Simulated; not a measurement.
**Ionisation of Tl: one atom, several choices of relativity**

How much does the choice of relativity matter for taking an electron from Tl? Both Tl ([Hg] 6p1) and Tl⁺ ([Hg]) are run for each choice.

Program: a radial shooting solver on a logarithmic mesh, Libxc functionals. Level of theory: Kohn-Sham, PBE, spin-unpolarised, spherical densities. These are calculated values, not measurements, unless marked.

## Step 1: Starting point

| Quantity | Value |
| --- | --- |
| element | thallium (Z = 81) |
| charge | 0 |
| electrons | 81 |
| configuration | [Hg] 6p1 |
| ion | Tl⁺, [Hg] |
| choices | non-relativistic; scalar-relativistic; Dirac, 2j+1 shares; Dirac, low j first; scalar-relativistic, finite nucleus; Dirac, 2j+1 shares, finite nucleus; Dirac, c × 10; Dirac, c × 0.75; Dirac, c × 1.25 |

## Step 2: non-relativistic: Tl

Input:

```text
Z 81
configuration [Hg] 6p1 7s0 5f0
relativity non-relativistic
functional pbe,pbe
spin unpolarised
nucleus point
```

## Step 3: non-relativistic: Tl⁺

Input:

```text
Z 81
configuration [Hg]
relativity non-relativistic
functional pbe,pbe
spin unpolarised
nucleus point
```

## Step 4: scalar-relativistic: Tl

Input:

```text
Z 81
configuration [Hg] 6p1 7s0 5f0
relativity scalar-relativistic
functional pbe,pbe
spin unpolarised
nucleus point
c 137.035999084
```

## Step 5: scalar-relativistic: Tl⁺

Input:

```text
Z 81
configuration [Hg]
relativity scalar-relativistic
functional pbe,pbe
spin unpolarised
nucleus point
c 137.035999084
```

## Step 6: Dirac, 2j+1 shares: Tl

Input:

```text
Z 81
configuration [Hg] 6p1 7s0 5f0
relativity Dirac
functional pbe,pbe
spin unpolarised
j_filling average
nucleus point
c 137.035999084
```

## Step 7: Dirac, 2j+1 shares: Tl⁺

Settings, as their differences from step 6:

```diff
@@ -1,3 +1,3 @@
 Z 81
-configuration [Hg] 6p1 7s0 5f0
+configuration [Hg]
 relativity Dirac
```

## Step 8: Dirac, low j first: Tl

Input:

```text
Z 81
configuration [Hg] 6p1 7s0 5f0
relativity Dirac
functional pbe,pbe
spin unpolarised
j_filling energy
nucleus point
c 137.035999084
```

## Step 9: Dirac, low j first: Tl⁺

Settings, as their differences from step 8:

```diff
@@ -1,3 +1,3 @@
 Z 81
-configuration [Hg] 6p1 7s0 5f0
+configuration [Hg]
 relativity Dirac
```

## Step 10: scalar-relativistic, finite nucleus: Tl

Input:

```text
Z 81
configuration [Hg] 6p1 7s0 5f0
relativity scalar-relativistic
functional pbe,pbe
spin unpolarised
nucleus finite rms 5.4759 fm
c 137.035999084
```

## Step 11: scalar-relativistic, finite nucleus: Tl⁺

Settings, as their differences from step 10:

```diff
@@ -1,3 +1,3 @@
 Z 81
-configuration [Hg] 6p1 7s0 5f0
+configuration [Hg]
 relativity scalar-relativistic
```

## Step 12: Dirac, 2j+1 shares, finite nucleus: Tl

Input:

```text
Z 81
configuration [Hg] 6p1 7s0 5f0
relativity Dirac
functional pbe,pbe
spin unpolarised
j_filling average
nucleus finite rms 5.4759 fm
c 137.035999084
```

## Step 13: Dirac, 2j+1 shares, finite nucleus: Tl⁺

Settings, as their differences from step 12:

```diff
@@ -1,3 +1,3 @@
 Z 81
-configuration [Hg] 6p1 7s0 5f0
+configuration [Hg]
 relativity Dirac
```

## Step 14: Dirac, c × 10: Tl

Input:

```text
Z 81
configuration [Hg] 6p1 7s0 5f0
relativity Dirac
functional pbe,pbe
spin unpolarised
j_filling average
nucleus point
c 1370.35999
```

## Step 15: Dirac, c × 10: Tl⁺

Settings, as their differences from step 14:

```diff
@@ -1,3 +1,3 @@
 Z 81
-configuration [Hg] 6p1 7s0 5f0
+configuration [Hg]
 relativity Dirac
```

## Step 16: Dirac, c × 0.75: Tl

Input:

```text
Z 81
configuration [Hg] 6p1 7s0 5f0
relativity Dirac
functional pbe,pbe
spin unpolarised
j_filling average
nucleus point
c 102.777
```

## Step 17: Dirac, c × 0.75: Tl⁺

Settings, as their differences from step 16:

```diff
@@ -1,3 +1,3 @@
 Z 81
-configuration [Hg] 6p1 7s0 5f0
+configuration [Hg]
 relativity Dirac
```

## Step 18: Dirac, c × 1.25: Tl

Input:

```text
Z 81
configuration [Hg] 6p1 7s0 5f0
relativity Dirac
functional pbe,pbe
spin unpolarised
j_filling average
nucleus point
c 171.295
```

## Step 19: Dirac, c × 1.25: Tl⁺

Settings, as their differences from step 18:

```diff
@@ -1,3 +1,3 @@
 Z 81
-configuration [Hg] 6p1 7s0 5f0
+configuration [Hg]
 relativity Dirac
```

Before running it: what results should come out? Wanted: for each run, relativity; E(Tl); Δ-SCF; −ε(HOMO); <r> HOMO; error.

The runs gave:

```tsv
relativity	E(Tl) (hartree)	Δ-SCF (eV)	−ε(HOMO) (eV)	<r> HOMO (bohr)	error (eV)
non-relativistic	-18965.5546	5.321	2.580	3.878	-0.79
scalar-relativistic	-20245.9458	5.167	2.370	3.856	-0.94
Dirac, 2j+1 shares	-20288.8594	5.273	2.111	4.053	-0.84
Dirac, low j first	-20288.8842	5.948	2.839	3.469	-0.16
scalar-relativistic, finite nucleus	-20240.6932	5.169	2.372	3.855	-0.94
Dirac, 2j+1 shares, finite nucleus	-20283.5411	5.275	2.112	4.052	-0.83
Dirac, c × 10	-18976.5353	5.320	2.575	3.879	-0.79
Dirac, c × 0.75	-21864.1201	5.497	1.742	4.308	-0.61
Dirac, c × 1.25	-19751.2793	5.270	2.285	3.975	-0.84
```

**Reading.** The NIST Atomic Spectra Database lists 6.108 eV (measured). The smallest miss is that of Dirac, low j first (-0.16 eV), the largest that of scalar-relativistic (-0.94 eV). Runs with a scaled speed of light are not ranked. The ionisation energies span 0.78 eV, the total energies of Tl 78874 eV (scaled speeds of light included): most of the change in the total cancels in the difference. From the non-relativistic level to Dirac, 2j+1 shares, finite nucleus the 1s level goes from -76995 to -85433 eV and the ionisation energy moves by -0.05 eV. Levels marked c × scale the speed of light and are no model of nature. Spin polarisation and multiplet splitting of open shells are left out at every level.

**Sources of the measured values.**

From NIST Atomic Spectra Database: ionisation energy of Tl 6.10829 eV.

Time and hardware: 18 timed runs behind this took 0.17 to 0.3 s of wall time each (median 0.24 s), on one thread (processor not recorded).
